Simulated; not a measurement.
# GeC (singlet): from Hartree-Fock to the top rungs at distance Ge1–C2 = 3.129 Å, cc-pVTZ

Aim: climb from Hartree-Fock through coupled cluster and multireference methods for GeC (singlet) at one geometry and basis, and see what each rung misses.

The runs use an electronic-structure code, Gaussian basis; cc-pVTZ, core rule «outside noble gas», up to 15 orbitals frozen.

Plan: UHF; CCSD(T) on RHF; CCSD(T) on UHF; BCCD(T) on RHF; CISD; CCSDT(Q) on RHF; CCSDT(Q) on UHF; CASSCF and NEVPT2, 2 electrons in 2 orbitals; CASSCF and NEVPT2, 8 electrons in 8 orbitals.

33 further runs of the same task are left out: 1 for a mislabelled method, 2 for a known fault of the program, 21 that didn't finish, 9 set aside as unsound or not needed.

## 1. What is computed

The geometry derives from a PBE0/def2-TZVP stationary point (not a proven minimum). One bond is set to the value named and the two fragments are kept rigid. No spin-orbit coupling is included. The filled d shell of Ge may be among the frozen orbitals whatever the setting's name suggests; the logs give the count.

2 atoms, charge 0, spin multiplicity 1.

Atoms are counted from 1 here; the program's logs count them from 0.

No contacts short enough for the rule that draws bonds.

In the tables R marks a restricted determinant and U an unrestricted one; 'pair' is the active space of 2 electrons in 2 orbitals; 'valence' is the active space of 8 electrons in 8 orbitals; energies count from the table's Hartree-Fock row.

## 2. UHF

in.yaml

```yaml
crystal:
  periodic: [false, false, false]
  atoms:
    - {symbol: Ge, position_ang: [0.000000, 0.000000, 0.000000]}
    - {symbol: C, position_ang: [0.000000, 0.000000, 3.129000]}
basis:
  gaussian: {orbitals: cc-pVTZ}
magnetization: {spin_polarized: true, initial_magnetization: 0}
hamiltonian: {xc: hf}
output: {orbitals: {seedname: orbitals}}
```

Launch:

```sh
$ dft run in.yaml --threads 1 --pin off --events-out ev --progress --plain --max-ram 2393MiB
```

What it wrote (excerpt; [...] marks lines left out):

```text
Functional definition: HF
  name "HF"
  cite "Fock, Z. Phys. 61, 126 (1930) doi:10.1007/BF01340294"
  parent pbe
[...]
455 factors; integrals over basis functions are off by at most 1.7e-3 eV
[...]
mean field -57499.14543271 eV, -2113.0546203314 hartree, gradient 1.2e-6 eV, S^2 2.015083; 18 other end points of the search recorded, 0 dependent functions left out
reference -57499.14543271 eV, -2113.0546203314 hartree; 19, 19 occupied and 54, 54 virtual orbitals, 455 factors
Total energy: -57499.14543271 eV, -2113.0546203314 hartree
```

Run time: 21 s. Hardware: 1 thread of Arm Neoverse V1, shared host.

From the report: ⟨S²⟩ of the determinant 2.015 (pure singlet: 0.00). The determinant is far from a pure spin state, so its energy mixes those of several spin states (harmless only where they are near-degenerate, as at dissociation).

The unrestricted solution breaks the spin symmetry, so the restricted determinant is unstable here.

## 3. CCSD(T) on RHF

in.yaml

```yaml
crystal:
  periodic: [false, false, false]
  atoms:
    - {symbol: Ge, position_ang: [0.000000, 0.000000, 0.000000]}
    - {symbol: C, position_ang: [0.000000, 0.000000, 3.129000]}
basis:
  gaussian: {orbitals: cc-pVTZ}
magnetization: {spin_polarized: false}
correlation: {method: ccsd_t, electrons: outside_noble_gas}
```

Same command.

What it wrote (excerpt; [...] marks lines left out):

```text
Functional definition: HF
  name "HF"
  cite "Fock, Z. Phys. 61, 126 (1930) doi:10.1007/BF01340294"
  parent pbe
[...]
455 factors; integrals over basis functions are off by at most 1.7e-3 eV
[...]
mean field -57495.47612840 eV, -2112.9197758851 hartree, gradient 2.1e-6 eV, S^2 0.000000; 20 other end points of the search recorded, 0 dependent functions left out; unrestricted orbitals would lower it
[...]
determinant -57495.47612840 eV, -2112.9197758851 hartree, with singles and doubles -57501.29595940 eV, -2113.1336507296 hartree
determinant -57495.43863637 eV, -2112.9183980785 hartree, with singles and doubles -57501.28707978 eV, -2113.1333244096 hartree
determinant -57495.07273491 eV, -2112.9049514480 hartree, with singles and doubles -57500.93471636 eV, -2113.1203752929 hartree
determinant -57494.76783704 eV, -2112.8937466580 hartree, with singles and doubles -57500.71118572 eV, -2113.1121606932 hartree
[...]
determinant -57494.10298870 eV, -2112.8693139321 hartree, with singles and doubles -57502.36844418 eV, -2113.1730638186 hartree
determinant -57494.10298870 eV, -2112.8693139321 hartree, with singles and doubles -57502.52988122 eV, -2113.1789965200 hartree
unrestricted determinant -57499.14543270 eV, -2113.0546203313 hartree, S^2 2.0151
15 core orbitals not correlated: weight in the atoms' cores, before any rotation towards them, 1.000 or more for the frozen orbitals, at most 0.000 for the correlated occupied ones
reference -57494.10298870 eV, -2112.8693139321 hartree; 4, 4 occupied and 54, 54 virtual orbitals, 455 factors
second order -8.63451598 eV of doubles, -0.00000000 eV of singles
cycle   1  -7.07221705 eV  change   -9.1e-1 eV  update   1.3e-1
[...]
cycle  22  -8.42688706 eV  change   -3.6e-9 eV  update   8.5e-7
perturbative correction -1.17471185 eV, -0.0431698641 hartree
WARN: these amplitudes may be one of several solutions (largest doubles amplitude 0.49, level shift 4.93 eV)
Total energy: -57503.70458760 eV, -2113.2221661835 hartree
```

Wall time 41 s (1 thread of Arm Neoverse V1, shared host).

From the report: correlation -9.6016 eV; T1 0.052; largest double amplitude 0.49. The report flags that the cluster equations may have other roots.

## 4. CCSD(T) on UHF

in.yaml: that of step 3 with these lines changed.

```diff
@@ -7,3 +7,3 @@
   gaussian: {orbitals: cc-pVTZ}
-magnetization: {spin_polarized: false}
+magnetization: {spin_polarized: true, initial_magnetization: 0}
 correlation: {method: ccsd_t, electrons: outside_noble_gas}
```

Same command.

What it wrote (excerpt; [...] marks lines left out):

```text
Functional definition: HF
  name "HF"
  cite "Fock, Z. Phys. 61, 126 (1930) doi:10.1007/BF01340294"
  parent pbe
[...]
455 factors; integrals over basis functions are off by at most 1.7e-3 eV
[...]
mean field -57499.14543271 eV, -2113.0546203314 hartree, gradient 1.9e-6 eV, S^2 2.015083; 61 other end points of the search recorded, 0 dependent functions left out
determinant -57499.14543271 eV, -2113.0546203314 hartree, with singles and doubles -57503.46514368 eV, -2113.2133667816 hartree
determinant -57499.12046665 eV, -2113.0537028456 hartree, with singles and doubles -57503.49311874 eV, -2113.2143948463 hartree
determinant -57499.04110100 eV, -2113.0507862120 hartree, with singles and doubles -57503.50407150 eV, -2113.2147973526 hartree
determinant -57499.01082315 eV, -2113.0496735213 hartree, with singles and doubles -57503.31992850 eV, -2113.2080302221 hartree
[...]
determinant -57499.12046665 eV, -2113.0537028456 hartree, with singles and doubles -57503.41115704 eV, -2113.2113828092 hartree
determinant -57499.04110100 eV, -2113.0507862120 hartree, with singles and doubles -57503.43673429 eV, -2113.2123227558 hartree
determinant -57499.01082315 eV, -2113.0496735213 hartree, with singles and doubles -57503.23607529 eV, -2113.2049486736 hartree
determinant -57499.00482377 eV, -2113.0494530482 hartree, with singles and doubles -57503.40265253 eV, -2113.2110702743 hartree
15 core orbitals not correlated: weight in the atoms' cores, before any rotation towards them, 1.000 or more for the frozen orbitals, at most 0.000 for the correlated occupied ones
reference -57499.04110100 eV, -2113.0507862120 hartree; 4, 4 occupied and 54, 54 virtual orbitals, 455 factors
second order -3.34975705 eV of doubles, -0.00000000 eV of singles
cycle   1  -4.39563267 eV  change    6.1e-7 eV  update   4.1e-6
perturbative correction -0.16368286 eV, -0.0060152343 hartree
Total energy: -57503.60041654 eV, -2113.2183379677 hartree
```

It took 2 min on 1 thread of Arm Neoverse V1, shared host.

From the report: ⟨S²⟩ of the determinant 1.898 (pure singlet: 0.00); correlation -4.5593 eV; T1 0.036; largest double amplitude 0.11. The determinant is far from a pure spin state, so its energy mixes those of several spin states (harmless only where they are near-degenerate, as at dissociation).

## 5. BCCD(T) on RHF

in.yaml

```yaml
crystal:
  periodic: [false, false, false]
  atoms:
    - {symbol: Ge, position_ang: [0.000000, 0.000000, 0.000000]}
    - {symbol: C, position_ang: [0.000000, 0.000000, 3.129000]}
basis:
  gaussian: {orbitals: cc-pVTZ}
magnetization: {spin_polarized: false}
correlation: {method: bccd_t, electrons: outside_noble_gas}
```

Launched as before.

What it wrote (excerpt; [...] marks lines left out):

```text
Functional definition: HF
  name "HF"
  cite "Fock, Z. Phys. 61, 126 (1930) doi:10.1007/BF01340294"
  parent pbe
[...]
455 factors; integrals over basis functions are off by at most 1.7e-3 eV
[...]
mean field -57495.47612840 eV, -2112.9197758851 hartree, gradient 2.1e-6 eV, S^2 0.000000; 20 other end points of the search recorded, 0 dependent functions left out; unrestricted orbitals would lower it
[...]
determinant -57495.47612840 eV, -2112.9197758851 hartree, with singles and doubles -57501.29595940 eV, -2113.1336507296 hartree
determinant -57495.43863637 eV, -2112.9183980785 hartree, with singles and doubles -57501.28707978 eV, -2113.1333244096 hartree
determinant -57495.07273491 eV, -2112.9049514480 hartree, with singles and doubles -57500.93471636 eV, -2113.1203752929 hartree
determinant -57494.76783704 eV, -2112.8937466580 hartree, with singles and doubles -57500.71118572 eV, -2113.1121606932 hartree
[...]
determinant -57494.10298870 eV, -2112.8693139321 hartree, with singles and doubles -57502.36844418 eV, -2113.1730638186 hartree
determinant -57494.10298870 eV, -2112.8693139321 hartree, with singles and doubles -57502.52988122 eV, -2113.1789965200 hartree
unrestricted determinant -57499.14543270 eV, -2113.0546203313 hartree, S^2 2.0151
15 core orbitals not correlated: weight in the atoms' cores, before any rotation towards them, 1.000 or more for the frozen orbitals, at most 0.000 for the correlated occupied ones
reference -57494.10298870 eV, -2112.8693139321 hartree; 4, 4 occupied and 54, 54 virtual orbitals, 455 factors
second order -8.63451598 eV of doubles, -0.00000000 eV of singles
cycle   1  -8.27365681 eV  change    1.5e-1 eV  update   5.1e-2
[...]
cycle  15  -8.38309555 eV  change   -6.3e-8 eV  update   2.9e-6
perturbative correction -1.24559807 eV, -0.0457748847 hartree
WARN: these amplitudes may be one of several solutions (largest doubles amplitude 0.50, level shift 4.93 eV)
Total energy: -57503.73168232 eV, -2113.2231618961 hartree
```

Wall time 36 s (1 thread of Arm Neoverse V1, shared host).

From the report: correlation -9.6287 eV; largest double amplitude 0.50. The report flags that the cluster equations may have other roots.

## 6. CISD

in.yaml

```yaml
crystal:
  periodic: [false, false, false]
  atoms:
    - {symbol: Ge, position_ang: [0.000000, 0.000000, 0.000000]}
    - {symbol: C, position_ang: [0.000000, 0.000000, 3.129000]}
basis:
  gaussian: {orbitals: cc-pVTZ}
correlation: {active_space: {ras: {orbitals: [4, 0, 54], electrons: 8, max_holes: 2, max_particles: 2}, fixed_orbitals: true}}
```

Launched as before.

What it wrote (excerpt; [...] marks lines left out):

```text
Functional definition: HF
  name "HF"
  cite "Fock, Z. Phys. 61, 126 (1930) doi:10.1007/BF01340294"
  parent pbe
[...]
455 factors; integrals over basis functions are off by at most 1.7e-3 eV
[...]
mean field -57495.47612840 eV, -2112.9197758851 hartree, gradient 2.9e-6 eV, S^2 0.000000; 17 other end points of the search recorded, 0 dependent functions left out
reference -57495.47612840 eV, -2112.9197758851 hartree; 19, 19 occupied and 54, 54 virtual orbitals, 455 factors
state -57500.79263505 eV, -2113.1151539009 hartree
Total energy: -57500.79263505 eV, -2113.1151539009 hartree
```

Run time: 5.5 s. Hardware: 1 thread of Arm Neoverse V1, shared host.

From the report: 17,363 determinants.

[end of part 1 of 2]
